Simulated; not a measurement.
# S on Ag (Silver) (100), part 3 of 4

This session takes Ag (Silver) and sets out to prepare the clean (100) slab, then find where and how strongly S adsorbs.

DFT PBE, scalar-relativistic, plane waves, PAW. Earlier steps stand in the parts before.

### Step 5. Start: S, bridge (Ag-Ag)

Input file input.yaml:

```yaml
crystal:
  lattice:
    - [5.8649961997, 0.0, 0.0]
    - [0.0, 5.8649961997, 0.0]
    - [0.0, 0.0, 25.2207678767]
  atoms:
    - { symbol: Ag, position: [0.25, 0.25, 0.3370238385] }
    - { symbol: Ag, position: [0.25, 0.75, 0.3370238385] }
    - { symbol: Ag, position: [0.75, 0.25, 0.3370238385] }
    - { symbol: Ag, position: [0.75, 0.75, 0.3370238385] }
    - { symbol: Ag, position: [0.5, 0.5, 0.4192413706] }
    - { symbol: Ag, position: [0.5, 0.0, 0.4192413706] }
    - { symbol: Ag, position: [0.0, 0.5, 0.4192413706] }
    - { symbol: Ag, position: [0.0, 0.0, 0.4192413706] }
    - { symbol: Ag, position: [0.75, 0.75, 0.5016821202] }
    - { symbol: Ag, position: [0.75, 0.25, 0.5016821202] }
    - { symbol: Ag, position: [0.25, 0.75, 0.5016821202] }
    - { symbol: Ag, position: [0.25, 0.25, 0.5016821202] }
    - { symbol: Ag, position: [0.0, 0.0, 0.5822754277] }
    - { symbol: Ag, position: [0.0, 0.5, 0.5822754277] }
    - { symbol: Ag, position: [0.5, 0.0, 0.5822754277] }
    - { symbol: Ag, position: [0.5, 0.5, 0.5822754277] }
    - { symbol: S, position: [0.0, 0.25, 0.663161149] }
basis:
  ecutwfc: 420
kpoints:
  mp_grid: { grid: [5, 5, 1] }
hamiltonian:
  xc: pbe
scf:
  occupations: { method: gaussian, width: 0.1 }
output:
  forces: true
  eigenvalues: true
relax:
  adjacent_minimum: "off"
  f_tol: 0.03
  max_steps: 70
  constraints: [{ sites: [0, 1, 2, 3, 4, 5, 6, 7] }]
efield:
  axis: 3
  dipole_correction: true
```

Run with:

```sh
dft run input.yaml --threads 4 --pin off --max-ram 10240MiB --backend cpu --events-out ev --progress --plain --runs-dir out
```

What it wrote:

```text
Warning: RAYON_NUM_THREADS=4 ignored (pool sized by the plan → 4); use --threads N
Engine: dft, x86_64-unknown-linux-gnu
Pseudopotentials: kind: paw
Pseudopotential: Ag, paw, valence charge 19, recommended cutoff 420 eV (normal), Ag.paw
Pseudopotential: S, paw, valence charge 6, recommended cutoff 420 eV (normal), S.paw
Functional definition: PBE
  parameter kappa = 0.804
  parameter beta = 0.06672455060314922
  exchange = pbe_x(kappa = kappa, mu = beta*pi^2/3)
  correlation = pbe_c(beta = beta)
Crystal: 17 atoms, lattice volume = 867.549 Å³
Basis set: ecut = 420 eV, 16937 PW (Γ), exchange–correlation on 80×80×360 points (8 copies of the dense FFT grid, shifted against one another)
Bands: 186, of which v1, the nominal top of the filled ones, is band 155 counted from 1 (154 counted from 0)
Symmetry: 4 space group operations
Space group: Pmm2 (ITA 25), of the structure as read, at distance tolerance 9.5e-5 Å
k-points: 9 of 25
Non-local potential: Ag, projectors of the file, l = 0: 3, l = 1: 2, l = 2: 2, l = 3: 1
Non-local potential: S, projectors of the file, l = 0: 2, l = 1: 2, l = 2: 2
PAW form: soft (Blöchl's): semilocal exchange-correlation on the pseudo side does not see the compensation charge
PAW one-centre angular grid: Ag, 590 points (default); XC on 64 Gauss nodes
PAW one-centre angular grid: S, 110 points (default); XC on 64 Gauss nodes
Initial density: superposition of atomic densities (neutral atoms: chi_scale 0, normalization atom), corrected by the library's trained network
Initial wavefunctions: pseudopotential atomic-orbital guess
Functional: x = pbe(κ = 0.804, μ = 0.2195149727645171), c = pbe(β = 0.06672455060314922)
SCF iter   1: F=—  HF=-122347.286599 eV  |F-HF|=—  |Δ(HF+E_count)|=         —  Δρ=1.65e-3  dr2=1.78e-1  ethr=1.77e-3  p=-0.335 e·Å  D=-6.98e-2 V/Å  ΔV_dip=1.76 eV  dr2_dipole=7.50e-2  V_vac-E_F(+/−)=5.85/4.08 eV  ⟨swp⟩=7.2  Hψ=6889  notcnv=0  defer=95
efield: sawtooth ramp at fractional position 0.9501 (placed from the atoms, in the widest stretch of the axis that holds none; the zero of the levels goes with the place), width 0.1000; the density the first Hamiltonian is built on has a dipole p = -0.335 e·Å; the dipole correction subtracts the counter field D = -6.98e-2 V/Å, which shifts the + side's vacuum level by +1.76 eV against the − side's; the planar-averaged density in the ramp window peaks in size at 8.9e-6 e/Å³
preconditioner: auto → LDOS  [insulator: Δε(μ)=0.217 eV  Ē_g=8.812 eV  σ=0.100 eV  W_gap=0.59  n_scr=166 (ndim 8)  ℏωp=17.0 eV  f_vac=0.601  D(μ)=5.45/eV (n_scr^D=8)  ε∞_Penn≈4.7  β→1.0]
SCF iter   2: F=—  HF=-122347.303519 eV  |F-HF|=—  |Δ(HF+E_count)|=   1.69e-2  Δρ=1.13e-3  dr2=1.63e-2  ethr=5.75e-5  p=-0.334 e·Å  D=-6.96e-2 V/Å  ΔV_dip=1.75 eV  dr2_dipole=9.26e-5  V_vac-E_F(+/−)=5.94/4.19 eV  ⟨swp⟩=2.1  Hψ=2728  notcnv=0  defer=148
SCF iter   3: F=—  HF=-122347.302575 eV  |F-HF|=—  |Δ(HF+E_count)|=   9.45e-4  Δρ=8.78e-4  dr2=1.14e-2  ethr=5.27e-6  p=-0.335 e·Å  D=-6.99e-2 V/Å  ΔV_dip=1.76 eV  dr2_dipole=2.39e-3  V_vac-E_F(+/−)=5.95/4.18 eV  ⟨swp⟩=2.4  Hψ=2849  notcnv=0  defer=148
SCF iter   4: F=—  HF=-122347.300747 eV  |F-HF|=—  |Δ(HF+E_count)|=   1.83e-3  Δρ=1.86e-4  dr2=8.48e-4  ethr=3.69e-6  p=-0.335 e·Å  D=-6.99e-2 V/Å  ΔV_dip=1.76 eV  dr2_dipole=2.47e-4  V_vac-E_F(+/−)=5.95/4.19 eV  ⟨swp⟩=2.0  Hψ=2481  notcnv=0  defer=148
SCF iter   5: F=—  HF=-122347.300677 eV  |F-HF|=—  |Δ(HF+E_count)|=   7.06e-5  Δρ=8.26e-5  dr2=7.44e-5  ethr=2.74e-7  p=-0.334 e·Å  D=-6.97e-2 V/Å  ΔV_dip=1.76 eV  dr2_dipole=4.96e-6  V_vac-E_F(+/−)=5.95/4.19 eV  ⟨swp⟩=2.0  Hψ=2499  notcnv=0  defer=148
SCF iter   6: F=-122347.300677 eV  HF=-122347.300676 eV  |F-HF|=9.67e-7  |Δ(HF+E_count)|=   8.62e-7  Δρ=2.58e-5  dr2=7.24e-6  ethr=7.26e-9  p=-0.334 e·Å  D=-6.97e-2 V/Å  ΔV_dip=1.76 eV  dr2_dipole=1.04e-6  V_vac-E_F(+/−)=5.95/4.19 eV  ⟨swp⟩=21.6  Hψ=9752  notcnv=0
SCF 1 converged in 6 iterations: F = -122347.300677 eV  dr2 = 7.24e-6
relax step   1: F+E_penalty+E_count = -122347.30067676 eV  Δ(F+E_penalty+E_count) = +0.000e0 eV  max|allowed force component| = 1.462e0 eV/Å  Δτ_max = 0.0000 Å  (6 SCF iters, dr2 threshold 2.25e-5 eV, accepted)
[... 12 lines left out ...]
relax step   2: F+E_penalty+E_count = -122347.48882420 eV  Δ(F+E_penalty+E_count) = -1.881e-1 eV  max|allowed force component| = 3.245e-1 eV/Å  Δτ_max = 0.1932 Å  (6 SCF iters, dr2 threshold 1.00e-4 eV, accepted)
[... 9 lines left out ...]
relax step   3: F+E_penalty+E_count = -122347.49586789 eV  Δ(F+E_penalty+E_count) = -7.044e-3 eV  max|allowed force component| = 4.734e-2 eV/Å  Δτ_max = 0.0571 Å  (6 SCF iters, dr2 threshold 6.58e-6 eV, accepted)
[... 9 lines left out ...]
relax step   4: F+E_penalty+E_count = -122347.49637495 eV  Δ(F+E_penalty+E_count) = -5.071e-4 eV  max|allowed force component| = 3.380e-3 eV/Å  Δτ_max = 0.0095 Å  (6 SCF iters, accepted)
SCF converged after 6 iterations
Free energy (F): -122347.496375 eV
Harris-Foulkes:  -122347.496375 eV  (|F-HF|=5.08e-8)
Internal energy: -122347.468796 eV  (E = F + TS)
E sigma→0 (E₀):  -122347.482586 eV
Entropy (-TS):   -0.027579 eV (-1.622 meV/atom)
Fermi energy:    2.320328 eV
Dipole field:    D = -0.058062 V/Å  (p = -0.278369 e·Å, saw-weighted, corrected)
Work function:   Φ+ = 5.6532 eV   Φ− = 4.1888 eV
Levels:          The Fermi level and band energies are counted from a zero that moves with the ramp; work functions are not
--- Per-component energies (eV) ---
  E_band       = -8262.588641
  E_kinetic    = 8535.248539
  E_local      = -513404.067223  (includes V_loc(G=0)·N_el)
  E_nonlocal   = 1314.549546
  E_hartree    = 252869.261530
  E_xc         = -3044.570502
  E_vxc        = -3830.991031  (∫ρ·V_xc dr)
  E_paw        = -63038.413035  (= ΣΔE_a)
  E_vpaw       = -6599.482346  (= ΣTr[D̂ρ^β])
  E_aug_tail   = 0.005189  (compensation charges beyond the density's cutoff)
  E_efield     = 0.008081  (sawtooth field / dipole correction)
  E_vefield    = -16.435987  (∫n·V_field dr)
  E_ewald      = 194420.509079
  E_smearing   = -0.027579  (= −TS)
  E_closure    = -0.000000  (closes the sum)
  Σ components = -122347.496375   (vs F -122347.496375, Δ=0.00e0)
--- Forces (eV/Å), atoms counted from 1 ---
  atom   1  Ag    -0.02213198     0.00000000     0.10123540
  atom   2  Ag    -0.04618920     0.00000000     0.12625333
  atom   3  Ag     0.02213198     0.00000000     0.10123540
  atom   4  Ag     0.04618920     0.00000000     0.12625333
  atom   5  Ag     0.00000000     0.05049644    -0.11648132
  atom   6  Ag     0.00000000    -0.05049644    -0.11648132
  atom   7  Ag     0.00000000    -0.01569454    -0.10831662
  atom   8  Ag     0.00000000     0.01569454    -0.10831662
  atom   9  Ag     0.00039182     0.00000000    -0.00064538
  atom  10  Ag     0.00011975     0.00000000    -0.00029090
  atom  11  Ag    -0.00039182     0.00000000    -0.00064538
  atom  12  Ag    -0.00011975     0.00000000    -0.00029090
  atom  13  Ag     0.00000000     0.00038771     0.00016096
  atom  14  Ag     0.00000000    -0.00038771     0.00016096
  atom  15  Ag     0.00000000    -0.00120033    -0.00337982
  atom  16  Ag     0.00000000     0.00120033    -0.00337982
  atom  17  S      0.00000000     0.00000000     0.00281376
  max |Σ_I F_I| component: 1.15e-4 eV/Å
--- Band table (eV; the first three rows and the last of 9) ---
  k-point 0: bands = ["-89.5506", "-89.5451", "-89.5451", "-89.5405", "-89.5282", "-89.5241", "-89.5066", "-89.5022", "-89.3971", "-89.3911", "-89.2981", "-89.2936", "-89.2936", "-89.2890", "-89.2220", "-89.2174", "-53.0786", "-53.0776", "-53.0694", "-53.0681", "-53.0587", "-53.0574", "-53.0556", "-53.0198", "-53.0175", "-53.0163", "-53.0056", "-53.0051", "-53.0042", "-52.9993", "-52.9988", "-52.9962", "-52.9883", "-52.9861", "-52.9850", "-52.9821", "-52.9573", "-52.9521", "-52.9496", "-52.9484", "-52.9419", "-52.8965", "-52.8647", "-52.8605", "-52.8433", "-52.8226", "-52.8223", "-52.8180", "-52.8172", "-52.8097", "-52.7737", "-52.7717", "-52.7675", "-52.7670", "-52.7639", "-52.7534", "-52.7533", "-52.7487", "-52.7477", "-52.7068", "-52.7051", "-52.7002", "-52.6888", "-52.6819", "-9.4977", "-4.6423", "-3.6826", "-3.6118", "-3.5900", "-3.5880", "-3.5519", "-3.5511", "-3.5503", "-3.5371", "-3.4618", "-3.4591", "-3.3783", "-3.1927", "-3.1317", "-3.0793", "-2.9892", "-2.9559", "-2.8800", "-2.8747", "-2.8642", "-2.7494", "-2.7392", "-2.6848", "-2.4772", "-2.4133", "-2.3986", "-2.3920", "-2.3847", "-2.3832", "-2.3109", "-2.2912", "-2.2848", "-2.1903", "-2.1675", "-2.1664", "-2.1450", "-2.1311", "-2.1279", "-1.9441", "-1.8046", "-1.7458", "-1.7447", "-1.6800", "-1.6665", "-1.6599", "-1.6453", "-1.6253", "-1.6069", "-1.6015", "-1.5866", "-1.5093", "-1.4318", "-1.3526", "-1.2639", "-1.1253", "-1.0924", "-1.0381", "-1.0328", "-1.0219", "-0.9980", "-0.9914", "-0.9850", "-0.9084", "-0.8805", "-0.8455", "-0.8148", "-0.7996", "-0.7993", "-0.7728", "-0.7727", "-0.7345", "-0.7306", "-0.7080", "-0.7019", "-0.6887", "-0.6328", "-0.5739", "-0.5596", "-0.4526", "-0.4095", "-0.2470", "-0.2414", "-0.1674", "1.0168", "1.1947", "1.4017", "1.8708", "1.8775", "1.8803", "1.8925", "2.4068", "2.4919", "2.4989", "3.3277", "3.4167", "4.1955", "4.7228", "4.7901", "5.0640", "5.0929", "6.1396", "6.1765", "6.4797", "6.5827", "6.9884", "7.5675", "7.6172", "7.8998", "7.9123", "8.0232", "8.4372", "8.7678", "8.8183", "8.8327", "8.8657", "9.0573", "9.2420", "9.3943", "9.6732", "9.9884", "10.0633"]
[... 3 lines left out ...]
--- Relaxed structure (4 steps of the walk, 4 accepted, 0 SCFs on fresh bases) ---
  F+E_penalty+E_count = -122347.49637495 eV   max|allowed force component| = 3.380e-3 eV/Å
  atoms:
    - { symbol: Ag, position: [0.25, 0.25, 0.3370238384999999] }
    - { symbol: Ag, position: [0.25, 0.7499999999999999, 0.3370238384999999] }
    - { symbol: Ag, position: [0.7499999999999999, 0.25, 0.3370238384999999] }
    - { symbol: Ag, position: [0.7499999999999999, 0.7499999999999999, 0.3370238384999999] }
    - { symbol: Ag, position: [0.5, 0.5, 0.4192413705999999] }
    - { symbol: Ag, position: [0.5, 0.0, 0.4192413705999999] }
    - { symbol: Ag, position: [0.0, 0.5, 0.4192413705999999] }
    - { symbol: Ag, position: [0.0, 0.0, 0.4192413705999999] }
    - { symbol: Ag, position: [0.7497674480525786, 0.7499999999999999, 0.5015697618912602] }
    - { symbol: Ag, position: [0.7495002167363262, 0.25, 0.5009577638732843] }
    - { symbol: Ag, position: [0.2502325519474215, 0.7499999999999999, 0.5015697618912602] }
    - { symbol: Ag, position: [0.2504997832636739, 0.25, 0.5009577638732843] }
    - { symbol: Ag, position: [1.693193983016501e-35, -0.012681443694887825, 0.5827274275793773] }
    - { symbol: Ag, position: [1.6418850744402434e-35, 0.5126814436948879, 0.5827274275793773] }
    - { symbol: Ag, position: [0.5, -0.0003037129645082274, 0.583055819347316] }
    - { symbol: Ag, position: [0.5, 0.5003037129645082, 0.583055819347316] }
    - { symbol: S, position: [0.0, 0.25, 0.6536102850507362] }
```

Run time: 1.9 min. Hardware: 4 threads of AMD EPYC 7R13 (Zen 3), shared host; peak memory 3.5 GiB.

Step by step:

```csv
step,energy from step 1 (eV/cell),largest force component (eV/Å)
1,0.0000,1.4623
2,-0.1881,0.3245
3,-0.1952,0.0473
4,-0.1957,0.0034
```

Step 1 is the start.

Read from this run: work function 5.65 eV (top face), 4.19 eV (bottom face); dipole along +c -0.278 e·Å per cell.

(Continued in part 4 of 4.)
